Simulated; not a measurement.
# BFH₄Si₂: one molecule under many settings, part 2 of 2

Gaussian basis; the settings change from run to run.

## 6. wB97M-V/def2-SVPD

Options: high accuracy.

in.yaml

```yaml
crystal:
  periodic: [false, false, false]
  atoms:
    - {symbol: F, position_ang: [1.492242, -0.519765, 1.966268]}
    - {symbol: B, position_ang: [0.976945, -0.263102, 0.781873]}
    - {symbol: Si, position_ang: [-0.037142, 1.237143, 0.000780]}
    - {symbol: Si, position_ang: [-0.363980, -1.137144, -0.370643]}
    - {symbol: H, position_ang: [0.273508, 1.633493, -1.394972]}
    - {symbol: H, position_ang: [-0.762006, 2.302058, 0.743609]}
    - {symbol: H, position_ang: [-0.114504, -1.164708, -1.833050]}
    - {symbol: H, position_ang: [-1.372961, -2.145076, 0.050436]}
basis:
  gaussian: {orbitals: def2-SVPD}
hamiltonian: {xc: {name: wB97M-V}}
accuracy: high
output: {forces: true}
```

Started as:

```console
> dft run in.yaml --threads 2 --pin off --events-out ev --progress --plain --max-ram 4352MiB
```

Output:

```text
Functional definition: wB97M-V
  name "wB97M-V"
  cite "Mardirossian & Head-Gordon, J. Chem. Phys. 144, 214110 (2016) doi:10.1063/1.4952647"
  cite "Becke, J. Chem. Phys. 107, 8554 (1997) doi:10.1063/1.475007"
  cite "Vydrov & Van Voorhis, J. Chem. Phys. 133, 244103 (2010) doi:10.1063/1.3521275"
  # Of w^i u^j: cxij and so on, Table III.
  parameter omega = 0.3/bohr
  parameter cx = 0.15
  parameter cx01 = 1.007
  parameter cx10 = 0.259
  parameter css00 = 0.443
  parameter css04 = -1.437
  parameter css10 = -4.535
  parameter css20 = -3.390
  parameter css43 = 4.278
  parameter cos00 = 1.000
  parameter cos10 = 1.358
  parameter cos20 = 2.924
  parameter cos21 = -8.812
  parameter cos60 = -1.390
  parameter cos61 = 9.142
  parameter b = 6.0
  parameter c = 0.01
  gx(w, u) = 1 - cx + cx01*u + cx10*w
  gss(w, u) = css00 + css04*u^4 + css10*w + css20*w^2 + css43*w^4*u^3
  gos(w, u) = cos00 + cos10*w + (cos20 + cos21*u)*w^2 + (cos60 + cos61*u)*w^6
  exchange = spin_sum(e_x_unif_sr(omega)*gx(b97_w, b97_u_x)) + cx*exact_x_sr(omega) + exact_x_lr(omega)
  correlation = spin_sum(e_c_pw_mod_same_spin*gss(b97_w, b97_u_same))
      + integral(e_c_pw_mod_opposite_spin*gos(b97_w_opposite, b97_u_opposite)) + vv10(b, c)
2364 factors; integrals over basis functions are off by at most 3.3e-9 eV
537 factors; integrals over basis functions are off by at most 2.4e-9 eV
mean field evaluation 1: about -19201.3631 eV, gradient 2.5e1 eV
mean field evaluation 2: about -19201.4922 eV, gradient 2.9e1 eV
mean field evaluation 4: about -19202.6881 eV, gradient 8.3e-1 eV
mean field evaluation 8: about -19202.7526 eV, gradient 6.3e-2 eV
mean field evaluation 16: about -19202.7526 eV, gradient 1.8e-4 eV
mean field -19202.75262121 eV, -705.6881427362 hartree, gradient 1.3e-8 eV, S^2 0.000000; 0 other end points of the search recorded, 0 dependent functions left out
the calculation of the forces begins
reference -19202.75262740 eV, -705.6881429636 hartree; 23, 23 occupied and 100, 100 virtual orbitals, 2364 factors
Total energy: -19202.75262740 eV, -705.6881429636 hartree
Atom 0 at     1.492242    -0.519765     1.966268 Å, force     0.195469    -0.107116     0.509280 eV/Å
Atom 1 at     0.976945    -0.263102     0.781873 Å, force    -0.216622     0.117693    -0.560071 eV/Å
Atom 2 at    -0.037142     1.237143     0.000780 Å, force     0.007631     0.124247     0.035474 eV/Å
Atom 3 at    -0.363980    -1.137144    -0.370643 Å, force    -0.026064    -0.125813    -0.004231 eV/Å
Atom 4 at     0.273508     1.633493    -1.394972 Å, force     0.004262    -0.007947     0.009981 eV/Å
Atom 5 at    -0.762006     2.302058     0.743609 Å, force     0.008922    -0.042094    -0.007317 eV/Å
Atom 6 at    -0.114504    -1.164708    -1.833050 Å, force     0.007153     0.001958     0.011942 eV/Å
Atom 7 at    -1.372961    -2.145076     0.050436 Å, force     0.019250     0.039071     0.004941 eV/Å
Dipole moment:    -0.141433     0.043133    -0.150693 e Å
```

Run time: 74 s. Hardware: 2 threads of Arm Neoverse V1, shared host; peak memory 0.84 GiB.

Largest force 0.612 eV/Å, dipole 1.01 D.

## 7. SVWN5/def2-TZVPD

This run has unrestricted orbitals.

Changes to in.yaml since step 6:

```diff
@@ -12,5 +12,4 @@
 basis:
-  gaussian: {orbitals: def2-SVPD}
-hamiltonian: {xc: {name: wB97M-V}}
-accuracy: high
-output: {forces: true}
+  gaussian: {orbitals: def2-TZVPD}
+magnetization: {spin_polarized: true, initial_magnetization: 0}
+hamiltonian: {xc: {name: SVWN5}}
```

Launched as before.

Output:

```text
Functional definition: SVWN5
  name "SVWN5"
  cite "Dirac, Proc. Camb. Phil. Soc. 26, 376 (1930) doi:10.1017/S0305004100016108"
  cite "Slater, Phys. Rev. 81, 385 (1951) doi:10.1103/PhysRev.81.385"
  cite "Vosko, Wilk & Nusair, Can. J. Phys. 58, 1200 (1980) doi:10.1139/p80-159"
  exchange = slater_x
  correlation = vwn5_c
1116 factors; their error is unknown
mean field evaluation 1: about -19122.7788 eV, gradient 2.6e1 eV
mean field evaluation 2: about -19116.7928 eV, gradient 4.3e1 eV
mean field evaluation 4: about -19126.3332 eV, gradient 3.9e0 eV
mean field evaluation 8: about -19126.4100 eV, gradient 1.1e-1 eV
mean field evaluation 16: about -19126.4101 eV, gradient 2.5e-5 eV
mean field -19126.41007964 eV, -702.8826060803 hartree, gradient 2.5e-5 eV, S^2 0.000000; 0 other end points of the search recorded, 0 dependent functions left out
reference -19126.41013278 eV, -702.8826080331 hartree; 23, 23 occupied and 176, 176 virtual orbitals, 1116 factors
Total energy: -19126.41013278 eV, -702.8826080331 hartree
```

Run time: 3.1 s. Hardware: 2 threads of Arm Neoverse V1, shared host.

⟨S²⟩ 0.000.

## 8. PBE/6-31G*

Changes to in.yaml since step 7:

```diff
@@ -12,4 +12,3 @@
 basis:
-  gaussian: {orbitals: def2-TZVPD}
-magnetization: {spin_polarized: true, initial_magnetization: 0}
-hamiltonian: {xc: {name: SVWN5}}
+  gaussian: {orbitals: "6-31G*"}
+hamiltonian: {xc: {name: PBE}}
```

Launched as before.

Output:

```text
Functional definition: PBE
  name "PBE"
  cite "Perdew, Burke & Ernzerhof, Phys. Rev. Lett. 77, 3865 (1996) doi:10.1103/PhysRevLett.77.3865"
  parent pbe
  parameter kappa = 0.804
  parameter beta = 0.06672455060314922
  exchange = pbe_x(kappa = kappa, mu = beta*pi^2/3)
  correlation = pbe_c(beta = beta)
853 factors; their error is unknown
mean field evaluation 1: about -19198.0025 eV, gradient 2.4e1 eV
mean field evaluation 2: about -19196.9002 eV, gradient 3.5e1 eV
mean field evaluation 4: about -19199.7040 eV, gradient 2.3e0 eV
mean field evaluation 8: about -19199.7216 eV, gradient 3.6e-2 eV
mean field evaluation 16: about -19199.6331 eV, gradient 2.5e-5 eV
mean field -19199.63312280 eV, -705.5735032841 hartree, gradient 2.5e-5 eV, S^2 0.000000; 0 other end points of the search recorded, 0 dependent functions left out
reference -19199.63315949 eV, -705.5735046325 hartree; 23, 23 occupied and 53, 53 virtual orbitals, 853 factors
Total energy: -19199.63315949 eV, -705.5735046325 hartree
```

Run time: 1.1 s. Hardware: 2 threads of Arm Neoverse V1, shared host.

## 9. PBE0-DH/aug-cc-pVDZ

Options: multiplicity 3.

Changes to in.yaml since step 8:

```diff
@@ -12,3 +12,5 @@
 basis:
-  gaussian: {orbitals: "6-31G*"}
-hamiltonian: {xc: {name: PBE}}
+  gaussian: {orbitals: aug-cc-pVDZ}
+magnetization: {spin_polarized: true, initial_magnetization: 2}
+hamiltonian: {xc: {name: PBE0-DH}}
+output: {forces: true}
```

Launched as before.

Output, cut to the lines that bear on the results:

```text
Functional definition: PBE0-DH
  name "PBE0-DH"
  cite "Brémond & Adamo, J. Chem. Phys. 135, 024106 (2011) doi:10.1063/1.3604569"
  cite "Perdew, Burke & Ernzerhof, Phys. Rev. Lett. 77, 3865 (1996) doi:10.1103/PhysRevLett.77.3865"
[...]
1331 factors; integrals over basis functions are off by at most 5.8e-4 eV
[...]
mean field -19196.47793793 eV, -705.4575523789 hartree, gradient 2.8e-6 eV, S^2 2.017521; 2 other end points of the search recorded, 0 dependent functions left out
12 core orbitals not correlated: weight in the atoms' cores, before any rotation towards them, 1.000 or more for the frozen orbitals, at most 0.000 for the correlated occupied ones
reference -19196.47799079 eV, -705.4575543215 hartree; 12, 10 occupied and 112, 114 virtual orbitals, 1331 factors
second order -16.65920875 eV of doubles, -0.00000000 eV of singles
[...]
Total energy: -19198.56039189 eV, -705.5340811502 hartree
Atom 0 at     1.492242    -0.519765     1.966268 Å, force     0.789474    -0.183896     0.892466 eV/Å
Atom 1 at     0.976945    -0.263102     0.781873 Å, force     0.870443    -0.384909     0.082919 eV/Å
Atom 2 at    -0.037142     1.237143     0.000780 Å, force    -1.617692    -1.121360    -1.027765 eV/Å
Atom 3 at    -0.363980    -1.137144    -0.370643 Å, force    -0.946131     1.795330    -0.456393 eV/Å
Atom 4 at     0.273508     1.633493    -1.394972 Å, force     0.559007     0.377950     0.046102 eV/Å
Atom 5 at    -0.762006     2.302058     0.743609 Å, force    -0.027103    -0.085500     0.259443 eV/Å
Atom 6 at    -0.114504    -1.164708    -1.833050 Å, force     0.406121    -0.449784    -0.092790 eV/Å
Atom 7 at    -1.372961    -2.145076     0.050436 Å, force    -0.034119     0.052169     0.296017 eV/Å
Dipole moment:    -0.190405     0.058451    -0.122505 e Å
```

It took 45 s on 2 threads of Arm Neoverse V1, shared host; peak memory 0.82 GiB.

Largest force 2.221 eV/Å, dipole 1.12 D, ⟨S²⟩ 2.018.

## 10. PBE-QIDH/cc-pVDZ

Set apart from the defaults: atoms shaken by 0.03 Å, a grid of angular degree 47, relativity set to scalar, high accuracy, the search for lower states set to full.

in.yaml

```yaml
crystal:
  periodic: [false, false, false]
  atoms:
    - {symbol: F, position_ang: [1.477253, -0.544892, 2.012862]}
    - {symbol: B, position_ang: [1.021206, -0.233939, 0.812685]}
    - {symbol: Si, position_ang: [-0.047677, 1.206207, -0.055423]}
    - {symbol: Si, position_ang: [-0.295636, -1.135217, -0.350343]}
    - {symbol: H, position_ang: [0.258109, 1.674657, -1.366290]}
    - {symbol: H, position_ang: [-0.727265, 2.302741, 0.763989]}
    - {symbol: H, position_ang: [-0.126285, -1.169387, -1.825557]}
    - {symbol: H, position_ang: [-1.427836, -2.162093, 0.075456]}
basis:
  gaussian: {orbitals: cc-pVDZ, final_grid: {core_spheres: 20, valence_spheres: 16, degree: 47}}
hamiltonian: {xc: {name: PBE-QIDH}, pseudopotentials: {relativity: scalar}}
accuracy: high
scf: {lower_state_search: full}
output: {forces: true}
```

Launched as before.

Output, cut to the lines that bear on the results:

```text
Functional definition: PBE-QIDH
  name "PBE-QIDH"
  cite "Brémond, Sancho-García, Pérez-Jiménez & Adamo, J. Chem. Phys. 141, 031101 (2014) doi:10.1063/1.4890314"
  cite "Perdew, Burke & Ernzerhof, Phys. Rev. Lett. 77, 3865 (1996) doi:10.1103/PhysRevLett.77.3865"
[...]
1918 factors; integrals over basis functions are off by at most 5.5e-9 eV
[...]
mean field -19222.80890146 eV, -706.4251974407 hartree, gradient 1.9e-8 eV, S^2 0.000000; 0 other end points of the search recorded, 0 dependent functions left out
12 core orbitals not correlated: weight in the atoms' cores, before any rotation towards them, 1.000 or more for the frozen orbitals, at most 0.000 for the correlated occupied ones
reference -19222.80890257 eV, -706.4251974817 hartree; 11, 11 occupied and 61, 61 virtual orbitals, 1918 factors
second order -14.53824277 eV of doubles, -0.00000000 eV of singles
[...]
Total energy: -19227.65498350 eV, -706.6032876708 hartree
Relativity: scalar
Atom 0 at     1.477253    -0.544892     2.012862 Å, force     0.193661     0.179442     0.286571 eV/Å
Atom 1 at     1.021206    -0.233939     0.812685 Å, force    -0.235619    -0.064019    -0.532585 eV/Å
Atom 2 at    -0.047677     1.206207    -0.055423 Å, force    -0.298179     0.653566     1.962837 eV/Å
Atom 3 at    -0.295636    -1.135217    -0.350343 Å, force    -1.417292    -1.493734     0.189907 eV/Å
Atom 4 at     0.258109     1.674657    -1.366290 Å, force     0.348127     0.308385    -1.190037 eV/Å
Atom 5 at    -0.727265     2.302741     0.763989 Å, force     0.188767    -0.520332    -0.362647 eV/Å
Atom 6 at    -0.126285    -1.169387    -1.825557 Å, force     0.161429     0.005499    -0.020475 eV/Å
Atom 7 at    -1.427836    -2.162093     0.075456 Å, force     1.059107     0.931192    -0.333572 eV/Å
Dipole moment:    -0.057457     0.042574    -0.158641 e Å
```

Run time: 16 s. Hardware: 2 threads of Arm Neoverse V1, shared host.

Largest force 2.090 eV/Å, dipole 0.84 D.

## 11. The runs in one table

```
              level  charge  multiplicity  geometry  functions  energy (eV)   time
       PBE0/pcseg-2       0             1    scaled        184   -19203.151  2.1 s
      wB97X-V/6-31G      -1             2   relaxed         52   -19205.331  9.5 s
 r2SCAN50/6-31++G**       1             2    shaken        108   -19196.249    5 s
  SVWN5/aug-cc-pVDZ       0             1   relaxed        136   -19124.364  1.4 s
  wB97M-V/def2-SVPD       0             1   relaxed        123   -19202.753   74 s
   SVWN5/def2-TZVPD       0             1   relaxed        199   -19126.410  3.1 s
         PBE/6-31G*       0             1   relaxed         76   -19199.633  1.1 s
PBE0-DH/aug-cc-pVDZ       0             3   relaxed        136   -19198.560   45 s
   PBE-QIDH/cc-pVDZ       0             1    shaken         84   -19227.655   16 s
```

## 12. Summary of results

This closing draws on all 2 parts.

| quantity | value |
| --- | --- |
| runs | 9 |
| quickest | PBE/6-31G*, 1.1 s |
| slowest | wB97M-V/def2-SVPD, 74 s |
| spread of total energies, same state and geometry | 78.4 eV |
| dipole, same state and geometry | 0.98 to 1.01 D |

In words: Run time spans a factor of 64, from PBE/6-31G* to wB97M-V/def2-SVPD. The jobs differ in tasks and options as well as level. The totals spread over 78 eV; they can't be compared across methods or bases. At the PBE0-D4/def2-TZVP geometry and in the same state, runs without warnings or point charges leave forces up to 0.79 eV/Å (SVWN5/aug-cc-pVDZ), against 7.1 eV/Å where the atoms were moved.
